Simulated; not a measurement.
# RbFe2As2 (I4/mmm): equation of state

How stiff is RbFe2As2 (I4/mmm)? Energies and pressures are computed at volumes on both sides of the relaxed cell and fitted.

Computed with an electronic-structure code (DFT PBE, scalar-relativistic, plane waves, PAW, unless a step's input says otherwise).

Spin polarisation is switched off on purpose; where the compound carries moments, volume, stiffness and gap are then not the real material's.

**Experimental background.**

RbFe₂As₂ is a metallic superconductor with the tetragonal ThCr₂Si₂-type structure, space group I4/mmm. Four-circle X-ray diffraction at room temperature on a single crystal from arsenic-rich flux gave a = 3.872 ± 0.004 Å and c = 14.46 ± 0.05 Å for the conventional cell, with a composition stoichiometric to within 1–2% [1]. Powder diffraction on a polycrystalline sample gave a = 3.871 Å and c = 14.464 Å [2]. The two cells agree within the single-crystal uncertainties.

At ambient pressure, AC susceptibility of a polycrystalline sample places the superconducting transition at 2.55 ± 0.02 K [3]. Flux-grown single crystals have a transition temperature of 2.5 K [1], and zero resistance was seen below about 2.5 K in self-flux crystals [4]. Pressure lowers the transition: the temperature dependence of the penetration depth, measured by muon-spin rotation on polycrystalline material, gave 2.28 ± 0.01 K at 0.20 GPa, 1.73 ± 0.01 K at 0.60 GPa and 1.21 ± 0.01 K at 1.00 GPa [3]. Earlier muon work at ambient pressure, cited in [3], showed no magnetic order.

Above 140 K, the nuclear quadrupole resonance spectra of a polycrystalline sample are centred near 14.6 MHz for ⁷⁵As and 6.2 MHz for ⁸⁷Rb [2]. Both nuclei have spin 3/2 and occupy sites of fourfold symmetry in I4/mmm, so the asymmetry parameter vanishes and each frequency equals |eQV_zz|/2h. A comparison with a calculated field gradient therefore also depends on the nuclear quadrupole moment Q.

The Sommerfeld coefficient, quoted from earlier work, is about 127 mJ/mol K² [4]. It includes the mass enhancement from electronic correlations, and so lies well above the value implied by a bare band-structure density of states.

Scanning tunnelling microscopy on single crystals at millikelvin temperatures revealed twofold symmetry in the quasiparticle scattering patterns and vortex cores [4], lower than the fourfold symmetry of the tetragonal cell.

Sources

[1] "Quantum criticality in AFe2As2 with A = K, Rb, and Cs suppresses superconductivity" (2015, arXiv:1510.01857)
[2] "Superconductivity emerging from an electronic phase separation in the charge ordered phase of RbFe$_2$As$_2$" (2016, arXiv:1608.04532)
[3] "Superfluid density and superconducting gaps of RbFe_{2}As_{2} as a function of hydrostatic pressure" (2012, arXiv:1209.4753)
[4] "Evidence of nematic order and nodal superconducting gap along [110] direction in RbFe2As2" (2018, arXiv:1803.07304)

The runs below aren't set against these values.

## 1. The system as given

Symmetry: I4/mmm, No. 139, tetragonal system. Conventional cell: a = 3.789 Å, b = 3.789 Å, c = 14.611 Å, α = 90.00°, β = 90.00°, γ = 90.00°. Around Rb (site symmetry 4/mmm) lie 8 As at 3.54 Å and 4 Rb at 3.79 Å. Fe (site symmetry -4m2) has 4 As at 2.32 Å as nearest neighbours. As (site symmetry 4mm) is surrounded by 4 Fe at 2.32 Å.

Structure file:

```xyz
5
Lattice="-1.8946 1.8946 7.3053 1.8946 -1.8946 7.3053 1.8946 1.8946 -7.3053" Properties=species:S:1:pos:R:3 pbc="T T T"
Rb    0.0000    0.0000    0.0000
Fe    0.0000    1.8946    3.6527
Fe    1.8946    0.0000    3.6527
As    0.0000    0.0000    4.9983
As    0.0000    0.0000    9.6123
```

This cell comes from an earlier session at PBE: 20.978 Å³/atom at 0.00 GPa, on a 14×14×14 mesh.

Volume factors to run: 0.980, 1.020, 0.960, 1.040.

## 2. At 0.980 of the relaxed volume

input.yaml

```yaml
crystal:
  lattice:
    - [-1.8818913829, 1.8818913829, 7.2563086443]
    - [1.8818913829, -1.8818913829, 7.2563086443]
    - [1.8818913829, 1.8818913829, -7.2563086443]
  atoms:
    - { symbol: Rb, position: [0.0, 0.0, 0.0] }
    - { symbol: Fe, position: [0.75, 0.25, 0.5] }
    - { symbol: Fe, position: [0.25, 0.75, 0.5] }
    - { symbol: As, position: [0.342101234, 0.342101234, 0.0] }
    - { symbol: As, position: [0.657898766, 0.657898766, 0.0] }
basis:
  ecutwfc: 420
  ecutrho_ratio: 4
kpoints:
  mp_grid: { grid: [14, 14, 14] }
hamiltonian:
  xc: pbe
scf:
  occupations: { method: gaussian, width: 0.05 }
output:
  forces: true
  stress: true
  eigenvalues: true
relax:
  f_tol: 0.01
  max_steps: 40
  cell: { stress_tol: 0.1, fix: [volume] }
```

Launch:

```console
dft run input.yaml --threads 1 --pin off --max-ram 2560MiB --backend cpu --events-out ev --progress --plain --runs-dir out
```

Output:

```text
Warning: RAYON_NUM_THREADS=1 ignored (pool sized by the plan → 1); use --threads N
basis.fft_grid_basis auto: the FFT boxes are laid along the combinations [[1, 0, 1], [0, 1, 1], [0, 0, 1]] of the cell's own vectors, 3.764, 3.764 and 7.729 Å long. The dense box has 27×27×54 points. Along the cell's own vectors, as sized, it would have 54×54×54, 4.00 times as many. Of the 16 symmetry operations that the crystal satisfies within crystal.symmetry.tolerance (time reversal apart; of a slab, those that keep its plane) the dense box along the cell's own vectors carries 16, and the one as laid loses 12 of those. basis.fft_grid_basis: typed keeps the cell's own vectors: state it where this run's energies or levels are differenced outside the engine with another run's, or held beside a run that keeps those vectors.
Engine: dft, aarch64-unknown-linux-gnu
Pseudopotentials: kind: paw
Pseudopotential: Rb, paw, valence charge 9, recommended cutoff 420 eV (normal), Rb.paw
Pseudopotential: Fe, paw, valence charge 16, recommended cutoff 420 eV (normal), Fe.paw
Pseudopotential: As, paw, valence charge 15, recommended cutoff 420 eV (normal), As.paw
Functional definition: PBE
  parameter kappa = 0.804
  parameter beta = 0.06672455060314922
  exchange = pbe_x(kappa = kappa, mu = beta*pi^2/3)
  correlation = pbe_c(beta = beta)
Crystal: 5 atoms, lattice volume = 102.793 Å³
Basis set: ecut = 420 eV, 1981 PW (Γ), FFT grids on a1+a3, a2+a3, a3, exchange–correlation on 54×54×108 points (8 copies of the dense FFT grid, shifted against one another)
Bands: 43, of which v1, the nominal top of the filled ones, is band 36 counted from 1 (35 counted from 0)
Symmetry: 16 space group operations
Space group: I4/mmm (ITA 139), of the structure as read, at distance tolerance 4.7e-5 Å
k-points: 244 of 2744
Non-local potential: Rb, projectors of the file, l = 0: 3, l = 1: 2, l = 2: 2
Non-local potential: Fe, projectors of the file, l = 0: 3, l = 1: 2, l = 2: 3, l = 3: 1
Non-local potential: As, projectors of the file, l = 0: 2, l = 1: 2, l = 2: 3, l = 3: 1
PAW form: soft (Blöchl's): semilocal exchange-correlation on the pseudo side does not see the compensation charge
PAW one-centre angular grid: Rb, 110 points (default); XC on 64 Gauss nodes
PAW one-centre angular grid: Fe, 590 points (default); XC on 64 Gauss nodes
PAW one-centre angular grid: As, 590 points (default); XC on 64 Gauss nodes
Initial density: superposition of atomic densities (neutral atoms: chi_scale 0, normalization atom), corrected by the library's trained network
Initial wavefunctions: pseudopotential atomic-orbital guess
Functional: x = pbe(κ = 0.804, μ = 0.2195149727645171), c = pbe(β = 0.06672455060314922)
SCF iter   1: F=—  HF=-21941.886402 eV  |F-HF|=—  |Δ(HF+E_count)|=         —  Δρ=9.59e-3  dr2=1.06e-1  ethr=1.77e-3  ⟨swp⟩=6.5  Hψ=39882  notcnv=0  defer=2
preconditioner: auto → LDOS  [metal: Δε(μ)=0.007 eV  Ē_g=7.766 eV  σ=0.050 eV  W_gap=0.08  n_scr=32 (ndim 8)  ℏωp=21.0 eV  f_vac=0.054  D(μ)=5.39/eV (n_scr^D=50)  β→1.0]
SCF iter   2: F=—  HF=-21941.897764 eV  |F-HF|=—  |Δ(HF+E_count)|=   1.14e-2  Δρ=1.43e-2  dr2=2.16e-1  ethr=1.50e-4  ⟨swp⟩=2.7  Hψ=16192  notcnv=0  defer=674
SCF iter   3: F=—  HF=-21941.878038 eV  |F-HF|=—  |Δ(HF+E_count)|=   1.97e-2  Δρ=2.33e-3  dr2=5.13e-3  ethr=1.50e-4  ⟨swp⟩=2.1  Hψ=12969  notcnv=0  defer=674
SCF iter   4: F=—  HF=-21941.877679 eV  |F-HF|=—  |Δ(HF+E_count)|=   3.59e-4  Δρ=9.93e-4  dr2=3.87e-4  ethr=7.23e-6  ⟨swp⟩=2.0  Hψ=13546  notcnv=0  defer=674
SCF iter   5: F=—  HF=-21941.877557 eV  |F-HF|=—  |Δ(HF+E_count)|=   1.21e-4  Δρ=1.36e-4  dr2=1.54e-5  ethr=5.45e-7  ⟨swp⟩=2.0  Hψ=12349  notcnv=0  defer=674
SCF iter   6: F=—  HF=-21941.877543 eV  |F-HF|=—  |Δ(HF+E_count)|=   1.41e-5  Δρ=3.06e-5  dr2=1.08e-6  ethr=2.17e-8  ⟨swp⟩=2.1  Hψ=12198  notcnv=0  defer=674
SCF iter   7: F=-21941.877543 eV  HF=-21941.877543 eV  |F-HF|=1.06e-8  |Δ(HF+E_count)|=   9.47e-8  Δρ=4.95e-6  dr2=2.04e-8  ethr=1.41e-10  ⟨swp⟩=8.9  Hψ=49140  notcnv=0
SCF 1 converged in 7 iterations: F = -21941.877543 eV  dr2 = 2.04e-8
relax step   1: F+E_penalty+E_count = -21941.87754320 eV  Δ(F+E_penalty+E_count) = +0.000e0 eV  max|allowed force component| = 2.590e-1 eV/Å  Δτ_max = 0.0000 Å  P = +1.761 GPa  Ω = 102.793 Å³  fix = [volume]  reactions: volume +1.761 GPa  (7 SCF iters, dr2 threshold 1.00e-7 eV, accepted)
Initial density: handed on by an earlier stage of this run
Initial wavefunctions: those handed on with the density
iter 1 solved again at ethr=6.99e-7 eV; its pass at ethr=3.10e-3 eV (dr2=4.97e-4 eV) is discarded
SCF iter   1: F=—  HF=-21941.882472 eV  |F-HF|=—  |Δ(HF+E_count)|=         —  Δρ=8.97e-4  dr2=4.75e-4  ethr=6.99e-7  ⟨swp⟩=2.8  Hψ=46714  notcnv=0
preconditioner: auto → LDOS  [metal: Δε(μ)=0.002 eV  Ē_g=7.749 eV  σ=0.050 eV  W_gap=0.02  n_scr=32 (ndim 8)  ℏωp=21.0 eV  f_vac=0.044  D(μ)=5.84/eV (n_scr^D=50)  β→1.0]
SCF iter   2: F=—  HF=-21941.882439 eV  |F-HF|=—  |Δ(HF+E_count)|=   3.24e-5  Δρ=6.92e-4  dr2=3.83e-4  ethr=6.69e-7  ⟨swp⟩=2.0  Hψ=17187  notcnv=0
SCF iter   3: F=—  HF=-21941.882364 eV  |F-HF|=—  |Δ(HF+E_count)|=   7.55e-5  Δρ=4.00e-4  dr2=1.22e-4  ethr=5.40e-7  ⟨swp⟩=3.0  Hψ=19211  notcnv=0
SCF iter   4: F=—  HF=-21941.882350 eV  |F-HF|=—  |Δ(HF+E_count)|=   1.38e-5  Δρ=1.09e-4  dr2=9.07e-6  ethr=1.71e-7  ⟨swp⟩=2.0  Hψ=11301  notcnv=0
SCF iter   5: F=-21941.882348 eV  HF=-21941.882348 eV  |F-HF|=2.67e-7  |Δ(HF+E_count)|=   1.97e-6  Δρ=2.09e-5  dr2=3.68e-7  ethr=7.04e-10  ⟨swp⟩=3.2  Hψ=42824  notcnv=0
SCF 2 converged in 5 iterations: F = -21941.882348 eV  dr2 = 3.68e-7
relax step   2: F+E_penalty+E_count = -21941.88234768 eV  Δ(F+E_penalty+E_count) = -4.804e-3 eV  max|allowed force component| = 9.391e-2 eV/Å  Δτ_max = 0.0128 Å  P = +1.201 GPa  Ω = 102.793 Å³  energy of the carried Pulay correction = -1.240e-17 eV  fix = [volume]  reactions: volume +1.201 GPa  (5 SCF iters, dr2 threshold 5.00e-7 eV, accepted)
iter 1 solved again at ethr=2.87e-7 eV; its pass at ethr=3.10e-3 eV (dr2=2.03e-4 eV) is discarded
SCF iter   1: F=—  HF=-21941.883085 eV  |F-HF|=—  |Δ(HF+E_count)|=         —  Δρ=5.58e-4  dr2=2.04e-4  ethr=2.87e-7  ⟨swp⟩=2.2  Hψ=44981  notcnv=0
preconditioner: auto → LDOS  [metal: Δε(μ)=0.003 eV  Ē_g=7.735 eV  σ=0.050 eV  W_gap=0.04  n_scr=32 (ndim 8)  ℏωp=21.0 eV  f_vac=0.042  D(μ)=5.88/eV (n_scr^D=50)  β→1.0]
SCF iter   2: F=—  HF=-21941.883072 eV  |F-HF|=—  |Δ(HF+E_count)|=   1.29e-5  Δρ=5.19e-4  dr2=2.09e-4  ethr=2.87e-7  ⟨swp⟩=2.0  Hψ=17187  notcnv=0
SCF iter   3: F=—  HF=-21941.883049 eV  |F-HF|=—  |Δ(HF+E_count)|=   2.40e-5  Δρ=3.25e-4  dr2=7.92e-5  ethr=2.87e-7  ⟨swp⟩=2.5  Hψ=16927  notcnv=0
SCF iter   4: F=—  HF=-21941.883039 eV  |F-HF|=—  |Δ(HF+E_count)|=   9.13e-6  Δρ=1.05e-4  dr2=8.06e-6  ethr=1.12e-7  ⟨swp⟩=1.8  Hψ=10907  notcnv=0
SCF iter   5: F=-21941.883038 eV  HF=-21941.883038 eV  |F-HF|=3.22e-7  |Δ(HF+E_count)|=   1.47e-6  Δρ=1.97e-5  dr2=3.38e-7  ethr=7.04e-10  ⟨swp⟩=3.0  Hψ=41944  notcnv=0
SCF 3 converged in 5 iterations: F = -21941.883038 eV  dr2 = 3.38e-7
relax step   3: F+E_penalty+E_count = -21941.88303758 eV  Δ(F+E_penalty+E_count) = -6.899e-4 eV  max|allowed force component| = 7.104e-3 eV/Å  Δτ_max = 0.0070 Å  P = +0.912 GPa  Ω = 102.793 Å³  fix = [volume]  reactions: volume +0.912 GPa  (5 SCF iters, dr2 threshold 5.00e-7 eV, accepted)
Initial wavefunctions: pseudopotential atomic-orbital guess (no wavefunctions were taken with the density)
iter 1 solved again at ethr=3.48e-7 eV; its pass at ethr=3.10e-3 eV (dr2=2.47e-4 eV) is discarded
SCF iter   1: F=—  HF=-21941.883064 eV  |F-HF|=—  |Δ(HF+E_count)|=         —  Δρ=1.88e-5  dr2=2.97e-7  ethr=3.48e-7  ⟨swp⟩=3.0  Hψ=65367  notcnv=0
eigensolver tolerance schedule: the retry pair's looser diagonalisation over-reported the residual by 829.73 of it (diagonalisation noise at 0.10 of the residual, at the tolerance the schedule requests for it); recorded, not acted on — ethr = c·dr2/N_el stays at c = 1.0e-1
preconditioner: auto → LDOS  [metal: Δε(μ)=0.003 eV  Ē_g=7.735 eV  σ=0.050 eV  W_gap=0.04  n_scr=32 (ndim 8)  ℏωp=21.0 eV  f_vac=0.042  D(μ)=5.87/eV (n_scr^D=50)  β→1.0]
SCF iter   2: F=—  HF=-21941.883046 eV  |F-HF|=—  |Δ(HF+E_count)|=   1.88e-5  Δρ=3.32e-5  dr2=7.99e-7  ethr=4.18e-10  ⟨swp⟩=3.0  Hψ=21598  notcnv=0
SCF iter   3: F=—  HF=-21941.883045 eV  |F-HF|=—  |Δ(HF+E_count)|=   1.06e-7  Δρ=3.12e-6  dr2=9.15e-9  ethr=4.18e-10  ⟨swp⟩=2.2  Hψ=18416  notcnv=0
SCF iter   4: F=—  HF=-21941.883045 eV  |F-HF|=—  |Δ(HF+E_count)|=  7.20e-10  Δρ=4.60e-7  dr2=2.97e-10  ethr=1.29e-11  ⟨swp⟩=2.4  Hψ=16361  notcnv=0
SCF iter   5: F=-21941.883045 eV  HF=-21941.883045 eV  |F-HF|=7.28e-12  |Δ(HF+E_count)|=  2.26e-10  Δρ=8.77e-8  dr2=5.50e-12  ethr=1.00e-12  ⟨swp⟩=5.0  Hψ=39198  notcnv=0
SCF 4 converged in 5 iterations: F = -21941.883045 eV  dr2 = 5.50e-12
relax step   4: F+E_penalty+E_count = -21941.88304541 eV  Δ(F+E_penalty+E_count) = -7.833e-6 eV  max|allowed force component| = 6.994e-3 eV/Å  Δτ_max = 0.0000 Å  P = +0.912 GPa  Ω = 102.793 Å³  fix = [volume]  reactions: volume +0.912 GPa  stress off target by 3.98e-2 GPa on what of the cell is left free  SCF on the basis re-selected at this cell (its energy is not comparable with the rows above)  (5 SCF iters)
basis re-selected at this cell: Δ(F+E_penalty+E_count) = -7.833e-6 eV, ΔP = -0.000 GPa vs the last step (what re-selecting the basis moved, of the pressure what is left beyond the Pulay correction that the steps carried, after the strain that the cell walked since its last selection, with what the two solves' SCF thresholds leave and, on support functions, any second-order correction that the steps lacked; it is no measure of the basis error at this ecutwfc). This SCF's stress stands 3.98e-2 GPa from its target on what of the cell is left free (relax.cell.stress_tol is 1.00e-1 GPa) and its largest allowed force component is 6.99e-3 eV/Å (relax.f_tol is 1.00e-2 eV/Å): within both
SCF converged after 5 iterations
Free energy (F): -21941.883045 eV
Harris-Foulkes:  -21941.883045 eV  (|F-HF|=7.28e-12)
Internal energy: -21941.875709 eV  (E = F + TS)
E sigma→0 (E₀):  -21941.879377 eV
Entropy (-TS):   -0.007337 eV (-1.467 meV/atom)
Fermi energy:    10.391170 eV
--- Per-component energies (eV) ---
  E_band       = -1150.843698
  E_kinetic    = 1111.779332
  E_local      = -13585.401052  (includes V_loc(G=0)·N_el)
  E_nonlocal   = -733.058366
  E_hartree    = 6415.288049
  E_xc         = -527.730693
  E_vxc        = -603.076267  (∫ρ·V_xc dr)
  E_paw        = -9021.086770  (= ΣΔE_a)
  E_vpaw       = -171.664949  (= ΣTr[D̂ρ^β])
  E_aug_tail   = 0.001791  (compensation charges beyond the density's cutoff)
  E_ewald      = -5601.667999
  E_smearing   = -0.007337  (= −TS)
  E_closure    = 0.000000  (closes the sum)
  Σ components = -21941.883045   (vs F -21941.883045, Δ=0.00e0)
--- Forces (eV/Å), atoms counted from 1 ---
  atom   1  Rb     0.00000000    -0.00000000     0.00000000
  atom   2  Fe    -0.00000000    -0.00000000     0.00000000
  atom   3  Fe     0.00000000     0.00000000     0.00000000
  atom   4  As     0.00000000    -0.00000000     0.00699397
  atom   5  As    -0.00000000     0.00000000    -0.00699397
  max |Σ_I F_I| component: 1.73e-18 eV/Å
--- Stress (GPa, compression-positive) ---
        0.892373       0.000000       0.000000
        0.000000       0.892373      -0.000000
        0.000000      -0.000000       0.952063
  P = ⅓ Tr σ = 0.9123 GPa (9.123 kbar)
--- Band table (eV; the first three rows and the last of 244) ---
  k-point 0: bands = ["-76.0226", "-75.9965", "-42.2496", "-42.2496", "-42.1291", "-42.1291", "-41.9663", "-41.9380", "-24.6260", "-24.6227", "-24.6098", "-24.6086", "-24.6065", "-24.6065", "-24.6064", "-24.6064", "-24.5868", "-24.5868", "-16.9656", "-1.6482", "-1.5132", "-0.8298", "-0.8298", "0.2322", "5.8158", "6.7107", "7.4217", "7.4217", "8.1073", "8.5927", "8.5927", "9.9050", "10.0317", "10.6625", "10.9950", "10.9950", "11.4063", "12.4695", "13.7925", "13.8632", "13.8632", "13.8762", "15.0564"]
  k-point 1: bands = ["-76.0219", "-75.9971", "-42.2504", "-42.2431", "-42.1359", "-42.1285", "-41.9656", "-41.9387", "-24.6257", "-24.6226", "-24.6098", "-24.6087", "-24.6067", "-24.6066", "-24.6065", "-24.6064", "-24.5867", "-24.5867", "-16.9601", "-1.6088", "-1.4750", "-0.8615", "-0.8342", "0.2135", "5.9212", "6.7533", "7.2893", "7.4507", "8.1708", "8.3674", "8.5619", "9.9393", "10.0317", "10.6024", "10.7712", "10.7891", "11.5488", "12.5415", "13.1547", "13.2076", "14.5084", "14.5505", "15.3147"]
  k-point 2: bands = ["-76.0201", "-75.9989", "-42.2527", "-42.2249", "-42.1550", "-42.1268", "-41.9635", "-41.9406", "-24.6250", "-24.6223", "-24.6099", "-24.6089", "-24.6072", "-24.6071", "-24.6065", "-24.6065", "-24.5865", "-24.5864", "-16.9448", "-1.5217", "-1.3687", "-0.9488", "-0.8094", "0.1650", "6.1859", "6.8794", "6.9957", "7.5318", "7.8095", "8.3205", "8.4783", "9.9932", "10.0016", "10.3203", "10.4452", "10.4845", "11.6924", "12.5673", "12.5792", "12.6764", "14.9883", "15.2407", "15.9243"]
  k-point 243: bands = ["-76.0225", "-75.9965", "-42.2496", "-42.2496", "-42.1291", "-42.1291", "-41.9663", "-41.9380", "-24.6260", "-24.6227", "-24.6098", "-24.6086", "-24.6065", "-24.6065", "-24.6064", "-24.6064", "-24.5869", "-24.5867", "-16.9656", "-2.0566", "-0.8296", "-0.8296", "-0.5839", "-0.3481", "6.2521", "6.4137", "7.3896", "7.3896", "8.1074", "8.6365", "8.6365", "10.0036", "10.5088", "10.5963", "10.6629", "11.0488", "11.0488", "11.4063", "13.6582", "13.6582", "14.1122", "15.0169", "15.8464"]
--- Relaxed structure (3 steps of the walk, 3 accepted, 1 SCFs on fresh bases) ---
  F+E_penalty+E_count = -21941.88304541 eV   max|allowed force component| = 6.994e-3 eV/Å   (the final SCF, on the basis selected at the relaxed cell)
  cell:  # Å, volume = 102.7933 Å³
    - [-1.8857887436811058, 1.8857887436811063, 7.226346402552769]
    - [1.8857887436811058, -1.8857887436811063, 7.226346402552769]
    - [1.8857887436811058, 1.8857887436811063, -7.226346402552769]
  atoms:
    - { symbol: Rb, position: [-4.781283600276494e-20, -4.781283600276485e-20, 6.508192157835283e-35] }
    - { symbol: Fe, position: [0.75, 0.25, 0.5] }
    - { symbol: Fe, position: [0.25, 0.7499999999999999, 0.49999999999999994] }
    - { symbol: As, position: [0.34346726550989665, 0.34346726550989665, 4.926052437084609e-35] }
    - { symbol: As, position: [0.6565327344901031, 0.6565327344901031, 5.895946788230576e-35] }
```

It took 4.4 min on 1 thread of Arm Neoverse V1, shared host; peak memory 0.94 GiB.

How the relaxation went:

```
step  energy from step 1 (meV/atom)  largest force component (eV/Å)  pressure (GPa)  volume (Å³/atom)
   1                            0.0                           0.259            1.76            20.559
   2                           -1.0                           0.094            1.20            20.559
   3                           -1.1                           0.007            0.91            20.559
   4                           -1.1                           0.007            0.91            20.559
```

Step 1 is the start. Step 4 repeats the geometry before it on a plane-wave basis chosen anew for the final cell, which leaves the energy as it was. The run keeps the 16 symmetry operations that it found, so it can't reach a distortion that breaks them.

Read off: volume 20.559 Å³/atom, pressure 0.91 GPa, metallic.

(Part 1 of 4 ends here.)
